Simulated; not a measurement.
# Li5CrO3: constraining the magnetisation, part 2 of 4

Aim: map the free energy of Li5CrO3 against its total moment. A free run comes first, then runs with N↑ − N↓ held fixed. We look at Li5CrO3: a small unrelaxed supercell with one substitutional d or f atom, with 9 atoms per cell. One Li of COD entry 1514088 is replaced by Cr, with no charge compensation.

DFT PBE, PAW, plane waves, scalar-relativistic. Earlier steps stand in the parts before.

### Step 3. Total moment fixed at 1 μB

Input file input.yaml:

```yaml
crystal:
  lattice:
    - [3.6240017, 0.0, 0.0]
    - [-1.81200085, 3.13847754, 0.0]
    - [0.0, 0.0, 7.97001]
  atoms:
    - { symbol: O, position: [0.0, 0.0, 0.0] }
    - { symbol: Cr, position: [0.33333333, 0.66666667, 0.91666667], spin: 1.0 }
    - { symbol: Li, position: [0.33333333, 0.66666667, 0.41666667] }
    - { symbol: O, position: [0.66666667, 0.33333333, 0.33333333] }
    - { symbol: Li, position: [0.0, 0.0, 0.25] }
    - { symbol: Li, position: [0.0, 0.0, 0.75] }
    - { symbol: O, position: [0.33333333, 0.66666667, 0.66666667] }
    - { symbol: Li, position: [0.66666667, 0.33333333, 0.58333333] }
    - { symbol: Li, position: [0.66666667, 0.33333333, 0.08333333] }
magnetization:
  spin_polarized: true
  initial_magnetization: 1
  spin_locking: { lock_magnetization: hard }
hamiltonian:
  xc: pbe
  pseudopotentials: { kind: paw }
basis:
  ecutwfc: 420
kpoints:
  mp_grid: { grid: [4, 4, 2] }
scf:
  occupations: { method: fermi_dirac, width: 0.02 }
  lower_state_search: "off"
  max_iter: 150
output:
  forces: true
  stress: true
```

Command:

```bash
$ dft run input.yaml --threads 4 --pin off --max-ram 9216MiB --backend cpu --events-out ev --progress --plain --runs-dir out
```

The program printed:

```text
Warning: output.stress: scf.convergence.dr2_threshold = 1e-7 eV (the SCF's general default) is looser than the 9e-10 eV advised for a printed stress (1e-10 eV for each atom of the cell: 9). What an SCF threshold leaves in a stress goes as its square root, and in the free energy as the threshold itself, and one threshold admits the most on a small cell: of the crystals measured, under no hybrid functional and no lock of the moments, on runs that ended without the residual-converged pass, on stresses that held no estimate of that error, the worst erred by over 100 MPa in a component at 1e-7 eV an atom and by under 5 at 1e-10. Set scf.convergence.dr2_threshold to 9e-10 eV or tighter. The threshold is an SCF's pass mark: one that does not reach it within its budget of iterations ends unconverged, or closes short of it on a stop that the run arms, and scf.convergence.dr2_threshold's page says what that costs each kind of run
[... 12 lines as in an earlier run ...]
Bands: 33, of which v1, the nominal top of the filled ones, is band 24 counted from 1 (23 counted from 0)
[... 12 lines as in an earlier run ...]
Starting moments: Σ|m| = 1 μB on 1 of 9 sites
[... 2 lines as in an earlier run ...]
SCF iter   1: F=—  HF=-6108.026454 eV  |F-HF|=—  |Δ(HF+E_count)|=         —  Δρ=6.11e-2 (↑5.67e-2 ↓6.11e-2)  dr2=1.22e1  dr2_m=1.86e-2  M=1.000 μB ∫|m|=1.041 μB  β_m=0.30  ethr=3.10e-3  ⟨swp⟩=5.4  Hψ=1991  notcnv=0
preconditioner: auto → Kerker (q_TF=auto, 2.445 Å⁻¹)  [metal: Δε(μ)=0.022 eV  Ē_g=10.454 eV  σ=0.020 eV  W_gap=0.26  n_scr=24 (ndim 8)  ℏωp=21.0 eV  f_vac=0.000  D(μ)=13.24/eV (n_scr^D=198)]
[... 1 line as in an earlier run ...]
SCF iter   2: F=—  HF=-6106.794811 eV  |F-HF|=—  |Δ(HF+E_count)|=    1.23e0  Δρ=2.50e-2 (↑2.50e-2 ↓1.76e-2)  dr2=1.28e0  dr2_m=3.32e-2  M=1.000 μB ∫|m|=1.054 μB  β_m=0.28  ethr=3.10e-3  ⟨swp⟩=2.6  Hψ=1155  notcnv=0  defer=46
SCF iter   3: F=—  HF=-6106.764313 eV  |F-HF|=—  |Δ(HF+E_count)|=   3.05e-2  Δρ=1.62e-2 (↑1.62e-2 ↓1.41e-2)  dr2=6.83e-1  dr2_m=1.88e-2  M=1.000 μB ∫|m|=1.069 μB  β_m=0.38  ethr=2.72e-3  ⟨swp⟩=2.0  Hψ=748  notcnv=0  defer=49
SCF iter   4: F=—  HF=-6106.821597 eV  |F-HF|=—  |Δ(HF+E_count)|=   5.73e-2  Δρ=8.77e-3 (↑8.77e-3 ↓8.05e-3)  dr2=3.08e-1  dr2_m=7.85e-3  M=1.000 μB ∫|m|=1.102 μB  β_m=0.54  ethr=1.45e-3  ⟨swp⟩=2.0  Hψ=570  notcnv=0  defer=50
SCF iter   5: F=—  HF=-6106.826677 eV  |F-HF|=—  |Δ(HF+E_count)|=   5.08e-3  Δρ=3.62e-3 (↑2.92e-3 ↓3.62e-3)  dr2=9.48e-2  dr2_m=3.34e-3  M=1.000 μB ∫|m|=1.150 μB  β_m=0.77  ethr=6.55e-4  ⟨swp⟩=2.0  Hψ=618  notcnv=0  defer=50
SCF iter   6: F=—  HF=-6106.832909 eV  |F-HF|=—  |Δ(HF+E_count)|=   6.23e-3  Δρ=2.38e-3 (↑2.38e-3 ↓2.27e-3)  dr2=3.08e-2  dr2_m=1.58e-3  M=1.000 μB ∫|m|=1.203 μB  β_m=0.88  ethr=2.02e-4  ⟨swp⟩=2.6  Hψ=950  notcnv=0  defer=55
SCF iter   7: F=—  HF=-6106.836265 eV  |F-HF|=—  |Δ(HF+E_count)|=   3.36e-3  Δρ=2.04e-3 (↑1.61e-3 ↓2.04e-3)  dr2=1.45e-2  dr2_m=8.12e-4  M=1.000 μB ∫|m|=1.226 μB  β_m=0.85  ethr=6.56e-5  ⟨swp⟩=2.5  Hψ=766  notcnv=0  defer=55
SCF iter   8: F=—  HF=-6106.839563 eV  |F-HF|=—  |Δ(HF+E_count)|=   3.30e-3  Δρ=2.59e-3 (↑9.42e-4 ↓2.59e-3)  dr2=7.22e-3  dr2_m=1.37e-3  M=1.000 μB ∫|m|=1.237 μB  β_m=0.91  ethr=3.09e-5  ⟨swp⟩=2.0  Hψ=826  notcnv=0  defer=55
SCF iter   9: F=—  HF=-6106.846655 eV  |F-HF|=—  |Δ(HF+E_count)|=   7.09e-3  Δρ=3.35e-3 (↑1.34e-3 ↓3.35e-3)  dr2=1.12e-2  dr2_m=2.81e-3  M=1.000 μB ∫|m|=1.245 μB  β_m=0.96  ethr=1.54e-5  ⟨swp⟩=2.0  Hψ=845  notcnv=0  defer=55
SCF iter  10: F=—  HF=-6106.858913 eV  |F-HF|=—  |Δ(HF+E_count)|=   1.23e-2  Δρ=4.28e-3 (↑1.40e-3 ↓4.28e-3)  dr2=8.74e-3  dr2_m=5.74e-3  M=1.000 μB ∫|m|=1.295 μB  β_m=0.98  ethr=1.54e-5  ⟨swp⟩=2.0  Hψ=882  notcnv=0  defer=55
SCF iter  11: F=—  HF=-6106.858708 eV  |F-HF|=—  |Δ(HF+E_count)|=   2.05e-4  Δρ=4.46e-3 (↑1.12e-3 ↓4.46e-3)  dr2=8.37e-3  dr2_m=6.00e-3  M=1.000 μB ∫|m|=1.293 μB  β_m=0.57  ethr=1.54e-5  ⟨swp⟩=2.1  Hψ=708  notcnv=0  defer=53
SCF iter  12: F=—  HF=-6106.850178 eV  |F-HF|=—  |Δ(HF+E_count)|=   8.53e-3  Δρ=2.57e-3 (↑1.39e-3 ↓2.57e-3)  dr2=1.98e-3  dr2_m=3.05e-3  M=1.000 μB ∫|m|=1.255 μB  β_m=0.43  ethr=1.54e-5  ⟨swp⟩=2.0  Hψ=693  notcnv=0  defer=53
SCF iter  13: F=—  HF=-6106.846506 eV  |F-HF|=—  |Δ(HF+E_count)|=   3.67e-3  Δρ=2.23e-3 (↑1.16e-3 ↓2.23e-3)  dr2=1.02e-3  dr2_m=2.24e-3  M=1.000 μB ∫|m|=1.244 μB  β_m=0.26  ethr=4.21e-6  ⟨swp⟩=2.1  Hψ=867  notcnv=0  defer=53
SCF iter  14: F=—  HF=-6106.841469 eV  |F-HF|=—  |Δ(HF+E_count)|=   5.04e-3  Δρ=1.71e-3 (↑1.01e-3 ↓1.71e-3)  dr2=7.09e-4  dr2_m=1.46e-3  M=1.000 μB ∫|m|=1.233 μB  β_m=1.00  ethr=2.17e-6  ⟨swp⟩=2.0  Hψ=950  notcnv=0  defer=53
SCF iter  15: F=—  HF=-6106.835923 eV  |F-HF|=—  |Δ(HF+E_count)|=   5.55e-3  Δρ=2.13e-3 (↑2.87e-4 ↓2.13e-3)  dr2=1.84e-3  dr2_m=9.72e-4  M=1.000 μB ∫|m|=1.248 μB  β_m=1.00  ethr=1.51e-6  ⟨swp⟩=2.0  Hψ=962  notcnv=0  defer=53
SCF iter  16: F=—  HF=-6106.831139 eV  |F-HF|=—  |Δ(HF+E_count)|=   4.78e-3  Δρ=2.09e-3 (↑2.07e-4 ↓2.09e-3)  dr2=1.99e-3  dr2_m=9.09e-4  M=1.000 μB ∫|m|=1.268 μB  β_m=1.00  ethr=1.51e-6  ⟨swp⟩=2.0  Hψ=959  notcnv=0  defer=53
SCF iter  17: F=—  HF=-6106.834635 eV  |F-HF|=—  |Δ(HF+E_count)|=   3.50e-3  Δρ=1.92e-3 (↑2.74e-4 ↓1.92e-3)  dr2=1.40e-3  dr2_m=8.49e-4  M=1.000 μB ∫|m|=1.252 μB  β_m=1.00  ethr=1.51e-6  ⟨swp⟩=2.0  Hψ=978  notcnv=0  defer=53
SCF iter  18: F=—  HF=-6106.839390 eV  |F-HF|=—  |Δ(HF+E_count)|=   4.76e-3  Δρ=2.82e-3 (↑7.50e-4 ↓2.82e-3)  dr2=6.68e-3  dr2_m=1.69e-3  M=1.000 μB ∫|m|=1.241 μB  β_m=0.45  ethr=1.51e-6  ⟨swp⟩=2.0  Hψ=1000  notcnv=0  defer=53  recentre
SCF iter  19: F=—  HF=-6106.839341 eV  |F-HF|=—  |Δ(HF+E_count)|=   4.95e-5  Δρ=3.12e-3 (↑3.06e-4 ↓3.12e-3)  dr2=6.29e-3  dr2_m=1.91e-3  M=1.000 μB ∫|m|=1.244 μB  β_m=0.51  ethr=1.51e-6  ⟨swp⟩=2.0  Hψ=715  notcnv=0  defer=53
SCF iter  20: F=—  HF=-6106.834056 eV  |F-HF|=—  |Δ(HF+E_count)|=   5.28e-3  Δρ=1.70e-3 (↑3.09e-4 ↓1.70e-3)  dr2=1.26e-3  dr2_m=7.54e-4  M=1.000 μB ∫|m|=1.258 μB  β_m=0.23  ethr=1.51e-6  ⟨swp⟩=2.1  Hψ=951  notcnv=0  defer=53
SCF iter  21: F=—  HF=-6106.836432 eV  |F-HF|=—  |Δ(HF+E_count)|=   2.38e-3  Δρ=2.10e-3 (↑3.86e-4 ↓2.10e-3)  dr2=2.74e-3  dr2_m=1.03e-3  M=1.000 μB ∫|m|=1.253 μB  β_m=0.08  ethr=1.51e-6  ⟨swp⟩=2.0  Hψ=956  notcnv=0  defer=54
SCF iter  22: F=—  HF=-6106.841370 eV  |F-HF|=—  |Δ(HF+E_count)|=   4.94e-3  Δρ=3.06e-3 (↑4.61e-4 ↓3.06e-3)  dr2=6.51e-3  dr2_m=2.10e-3  M=1.000 μB ∫|m|=1.244 μB  β_m=0.33  ethr=1.51e-6  ⟨swp⟩=2.0  Hψ=946  notcnv=0  defer=54
SCF iter  23: F=—  HF=-6106.836019 eV  |F-HF|=—  |Δ(HF+E_count)|=   5.35e-3  Δρ=1.54e-3 (↑5.14e-4 ↓1.54e-3)  dr2=9.46e-4  dr2_m=8.19e-4  M=1.000 μB ∫|m|=1.250 μB  β_m=0.13  ethr=1.51e-6  ⟨swp⟩=2.0  Hψ=959  notcnv=0  defer=54
SCF iter  24: F=—  HF=-6106.841928 eV  |F-HF|=—  |Δ(HF+E_count)|=   5.91e-3  Δρ=2.89e-3 (↑5.12e-4 ↓2.89e-3)  dr2=4.85e-3  dr2_m=2.03e-3  M=1.000 μB ∫|m|=1.242 μB  β_m=0.34  ethr=1.51e-6  ⟨swp⟩=2.0  Hψ=948  notcnv=0  defer=54  recentre
SCF iter  25: F=—  HF=-6106.833768 eV  |F-HF|=—  |Δ(HF+E_count)|=   8.16e-3  Δρ=1.13e-3 (↑5.82e-4 ↓1.13e-3)  dr2=4.70e-4  dr2_m=5.79e-4  M=1.000 μB ∫|m|=1.257 μB  β_m=0.67  ethr=1.51e-6  ⟨swp⟩=2.1  Hψ=949  notcnv=0  defer=54
SCF iter  26: F=—  HF=-6106.831361 eV  |F-HF|=—  |Δ(HF+E_count)|=   2.41e-3  Δρ=1.75e-3 (↑3.67e-4 ↓1.75e-3)  dr2=1.94e-3  dr2_m=8.24e-4  M=1.000 μB ∫|m|=1.276 μB  β_m=0.19  ethr=9.99e-7  ⟨swp⟩=2.0  Hψ=966  notcnv=0  defer=54  recentre
SCF iter  27: F=—  HF=-6106.832713 eV  |F-HF|=—  |Δ(HF+E_count)|=   1.35e-3  Δρ=1.64e-3 (↑3.76e-4 ↓1.64e-3)  dr2=1.56e-3  dr2_m=7.25e-4  M=1.000 μB ∫|m|=1.269 μB  β_m=0.46  ethr=9.99e-7  ⟨swp⟩=2.1  Hψ=861  notcnv=0  defer=52
SCF iter  28: F=—  HF=-6106.831098 eV  |F-HF|=—  |Δ(HF+E_count)|=   1.62e-3  Δρ=2.17e-3 (↑2.55e-4 ↓2.17e-3)  dr2=3.70e-3  dr2_m=9.54e-4  M=1.000 μB ∫|m|=1.275 μB  β_m=0.61  ethr=9.99e-7  ⟨swp⟩=2.0  Hψ=910  notcnv=0  defer=52
SCF iter  29: F=—  HF=-6106.828259 eV  |F-HF|=—  |Δ(HF+E_count)|=   2.84e-3  Δρ=2.36e-3 (↑2.35e-4 ↓2.36e-3)  dr2=4.07e-3  dr2_m=1.20e-3  M=1.000 μB ∫|m|=1.289 μB  β_m=0.03  ethr=9.99e-7  ⟨swp⟩=2.0  Hψ=958  notcnv=0  defer=52
SCF iter  30: F=—  HF=-6106.831045 eV  |F-HF|=—  |Δ(HF+E_count)|=   2.79e-3  Δρ=1.88e-3 (↑3.70e-4 ↓1.88e-3)  dr2=2.74e-3  dr2_m=8.73e-4  M=1.000 μB ∫|m|=1.273 μB  β_m=0.36  ethr=9.99e-7  ⟨swp⟩=2.0  Hψ=958  notcnv=0  defer=52
SCF iter  31: F=—  HF=-6106.838137 eV  |F-HF|=—  |Δ(HF+E_count)|=   7.09e-3  Δρ=2.35e-3 (↑2.78e-4 ↓2.35e-3)  dr2=3.50e-3  dr2_m=1.24e-3  M=1.000 μB ∫|m|=1.240 μB  β_m=0.03  ethr=9.99e-7  ⟨swp⟩=2.3  Hψ=959  notcnv=0  defer=52
SCF iter  32: F=—  HF=-6106.841601 eV  |F-HF|=—  |Δ(HF+E_count)|=   3.46e-3  Δρ=2.97e-3 (↑4.15e-4 ↓2.97e-3)  dr2=6.12e-3  dr2_m=1.92e-3  M=1.000 μB ∫|m|=1.236 μB  β_m=0.07  ethr=9.99e-7  ⟨swp⟩=2.0  Hψ=934  notcnv=0  defer=52
SCF iter  33: F=—  HF=-6106.874719 eV  |F-HF|=—  |Δ(HF+E_count)|=   3.31e-2  Δρ=7.33e-3 (↑6.16e-4 ↓7.33e-3)  dr2=3.33e-2  dr2_m=1.01e-2  M=1.000 μB ∫|m|=1.360 μB  β_m=0.09  ethr=9.99e-7  ⟨swp⟩=3.0  Hψ=1207  notcnv=0  defer=52  recentre
SCF iter  34: F=—  HF=-6106.839410 eV  |F-HF|=—  |Δ(HF+E_count)|=   3.53e-2  Δρ=2.92e-3 (↑2.64e-4 ↓2.92e-3)  dr2=5.58e-3  dr2_m=1.65e-3  M=1.000 μB ∫|m|=1.240 μB  β_m=0.07  ethr=9.99e-7  ⟨swp⟩=3.0  Hψ=1349  notcnv=0  defer=50
SCF iter  35: F=—  HF=-6106.845071 eV  |F-HF|=—  |Δ(HF+E_count)|=   5.66e-3  Δρ=3.81e-3 (↑3.45e-4 ↓3.81e-3)  dr2=9.59e-3  dr2_m=2.85e-3  M=1.000 μB ∫|m|=1.247 μB  ethr=9.99e-7  ⟨swp⟩=1.0  Hψ=1555  notcnv=0
Mixer restart at iter 35: flushing history
iteration 35: the SCF's residuals had fallen too slowly under its mixing. It goes on by minimising its free energy, and can end on another state than longer mixing would; under `scf.algorithm: density_mixing` no SCF does so, but by `scf.convergence.dm_fallback`
SCF iter  36: F=—  HF=-6106.913341 eV  |F-HF|=—  |Δ(HF+E_count)|=   6.83e-2  Δρ=2.74e-3 (↑2.74e-3 ↓1.22e-3)  dr2=1.33e-2  dr2_m=1.26e-3  M=1.000 μB ∫|m|=1.432 μB  ethr=9.99e-7  ⟨swp⟩=5.1  Hψ=3999  notcnv=0
SCF iter  37: F=—  HF=-6106.917082 eV  |F-HF|=—  |Δ(HF+E_count)|=   3.74e-3  Δρ=7.51e-4 (↑7.51e-4 ↓7.08e-4)  dr2=2.36e-3  dr2_m=5.53e-5  M=1.000 μB ∫|m|=1.476 μB  ethr=9.99e-7  ⟨swp⟩=5.1  Hψ=2546  notcnv=0
SCF iter  38: F=—  HF=-6106.916909 eV  |F-HF|=—  |Δ(HF+E_count)|=   1.74e-4  Δρ=3.89e-4 (↑3.05e-4 ↓3.89e-4)  dr2=4.38e-4  dr2_m=7.04e-6  M=1.000 μB ∫|m|=1.471 μB  ethr=9.99e-7  ⟨swp⟩=4.0  Hψ=2740  notcnv=0
SCF iter  39: F=—  HF=-6106.916849 eV  |F-HF|=—  |Δ(HF+E_count)|=   5.92e-5  Δρ=9.31e-5 (↑9.31e-5 ↓6.53e-5)  dr2=1.83e-5  dr2_m=9.71e-7  M=1.000 μB ∫|m|=1.471 μB  ethr=9.32e-7  ⟨swp⟩=3.4  Hψ=1865  notcnv=0
SCF iter  40: F=—  HF=-6106.916849 eV  |F-HF|=—  |Δ(HF+E_count)|=   8.00e-7  Δρ=1.84e-5 (↑1.84e-5 ↓1.20e-5)  dr2=6.16e-7  dr2_m=5.16e-8  M=1.000 μB ∫|m|=1.470 μB  ethr=3.89e-8  ⟨swp⟩=2.9  Hψ=1491  notcnv=0
SCF iter  41: F=-6106.916849 eV  HF=-6106.916849 eV  |F-HF|=2.76e-8  |Δ(HF+E_count)|=   4.43e-8  Δρ=3.59e-6 (↑2.77e-6 ↓3.59e-6)  dr2=2.92e-8  dr2_m=1.52e-9  M=1.000 μB ∫|m|=1.470 μB  ethr=2.13e-10  ⟨swp⟩=2.5  Hψ=1811  notcnv=0
SCF iter  42: F=-6106.916849 eV  HF=-6106.916849 eV  |F-HF|=2.76e-8  |Δ(HF+E_count)|=  1.82e-12  Δρ=3.59e-6 (↑2.77e-6 ↓3.59e-6)  dr2=2.92e-8  dr2_m=1.52e-9  M=1.000 μB ∫|m|=1.470 μB  ethr=6.21e-11  ⟨swp⟩=2.2  Hψ=1621  notcnv=0
SCF 1 converged in 42 iterations: F = -6106.916849 eV  dr2 = 2.92e-8
SCF converged after 42 iterations
Stability checked in part: among states of this total moment the SCF's own minimisation did not find this state unstable. No probe was made; neither looks for a lower state of another moment (fixed_total_moment; see scf.lower_state_search)
Magnetization: 1.0000 μB (24.0000 up, 23.0000 down)
Absolute magnetization: 1.5614 μB (∫|ρ↑−ρ↓|, with the PAW one-centre terms)
Spin contamination: 0.6674 ħ² per cell (⟨S²⟩ above its minimum at these occupations)
Per-site moments (μB) at R_I (Å): [(0.021134255412914568, 0.82190728125), (0.8391306942472536, 0.8219072812500002), (-0.002440254570747676, 0.82190728125), (-0.005991577308935673, 0.8219072812499999), (-0.0024363343203815113, 0.82190728125), (0.003937545392551114, 0.8219072812500002), (0.033565444218074524, 0.82190728125), (0.0011205370923449628, 0.8219072812499999), (-0.001321681000078009, 0.82190728125)]
Free energy (F): -6106.916849 eV
Harris-Foulkes:  -6106.916849 eV  (|F-HF|=2.76e-8)
Internal energy: -6106.913002 eV  (E = F + TS)
E sigma→0 (E₀):  -6106.914925 eV
Entropy (-TS):   -0.003847 eV (-0.427 meV/atom)
Fermi energy:    7.603546 (↑ 7.379127, ↓ 7.651677) eV
--- Per-component energies (eV) ---
  E_band       = -738.674782
  E_kinetic    = 977.677806
  E_local      = -4099.121015  (includes V_loc(G=0)·N_el)
  E_nonlocal   = 61.758015
  E_hartree    = 1632.042432
  E_xc         = -414.984145
  E_vxc        = -529.975541  (∫ρ·V_xc dr)
  E_paw        = -1776.340571  (= ΣΔE_a)
  E_vpaw       = -413.108676  (= ΣTr[D̂ρ^β])
  E_aug_tail   = 0.007587  (compensation charges beyond the density's cutoff)
  E_ewald      = -2487.953111
  E_smearing   = -0.003847  (= −TS)
  E_closure    = -0.000000  (closes the sum)
  Σ components = -6106.916849   (vs F -6106.916849, Δ=0.00e0)
--- Forces (eV/Å), atoms counted from 1 ---
  atom   1  O      0.00000000     0.00000000     0.31202800
  atom   2  Cr     0.00000000    -0.00000000    -0.15588344
  atom   3  Li     0.00000000    -0.00000000    -0.13623406
  atom   4  O      0.00000000    -0.00000000     0.31208792
  atom   5  Li     0.00000000     0.00000000    -0.03999415
  atom   6  Li    -0.00000000    -0.00000000    -0.17997353
  atom   7  O     -0.00000000     0.00000000    -0.71738128
  atom   8  Li     0.00000000     0.00000000     0.08552606
  atom   9  Li     0.00000000    -0.00000000     0.51972055
  max |Σ_I F_I| component: 1.04e-4 eV/Å
--- Stress (GPa, compression-positive) ---
      -10.252593       0.000000      -0.000000
        0.000000     -10.252593      -0.000000
       -0.000000       0.000000      -1.399043
  P = ⅓ Tr σ = -7.3014 GPa (-73.014 kbar)
--- Band table (eV; the first three rows and the last of 16) ---
  k-point 0 ↑: bands = ["-64.8479", "-39.6710", "-39.5883", "-39.5225", "-39.4526", "-39.2506", "-36.3072", "-36.2283", "-36.2283", "-12.5871", "-11.9526", "-11.0670", "1.0086", "1.3338", "1.4289", "1.4289", "2.6472", "2.6472", "3.2058", "3.6631", "3.6631", "6.1532", "6.1532", "6.5035", "7.9147", "8.1314", "8.1314", "9.4798", "10.3021", "13.6638", "13.9113", "13.9113", "14.2298"]
  k-point 1 ↑: bands = ["-64.8479", "-39.6709", "-39.5884", "-39.5224", "-39.4526", "-39.2506", "-36.3072", "-36.2283", "-36.2283", "-12.5866", "-11.9539", "-11.0660", "0.8171", "1.4294", "1.4294", "1.6755", "2.6423", "2.6423", "2.9828", "3.6718", "3.6718", "6.1475", "6.1475", "6.6944", "8.1278", "8.1278", "8.1641", "8.5563", "11.4955", "12.4117", "14.0260", "14.0260", "14.2407"]
  k-point 2 ↑: bands = ["-64.8473", "-39.6598", "-39.5859", "-39.5204", "-39.4604", "-39.2532", "-36.3081", "-36.2367", "-36.2309", "-12.5083", "-11.9199", "-11.0277", "0.7884", "1.2089", "1.4764", "1.6225", "2.0847", "2.3843", "2.9393", "3.1887", "3.4337", "6.0146", "6.2059", "7.1589", "7.8970", "7.9160", "8.2668", "9.5196", "10.7924", "12.5323", "13.9133", "14.0874", "14.3041"]
  k-point 7 ↓: bands = ["-63.8490", "-39.6446", "-39.5837", "-39.5206", "-39.4739", "-39.2586", "-35.2951", "-35.2868", "-35.2689", "-12.3911", "-11.8276", "-10.9978", "0.7274", "1.2959", "1.4280", "1.7763", "1.8629", "2.0982", "2.6457", "2.9379", "3.1539", "6.4624", "7.2659", "7.7930", "8.0218", "8.3537", "9.8361", "10.0946", "11.1816", "12.7554", "12.8474", "13.1097", "14.9047"]
```

It took 67 s on 4 threads of Intel Xeon at 2.50GHz (Skylake/Cascade Lake), shared host; peak memory 0.45 GiB.

Moments: Cr2 0.84 μB; total 1.00 μB per cell; the free energy is 1053 meV per cell above that of step 2.

(Part 2 of 4 ends here.)
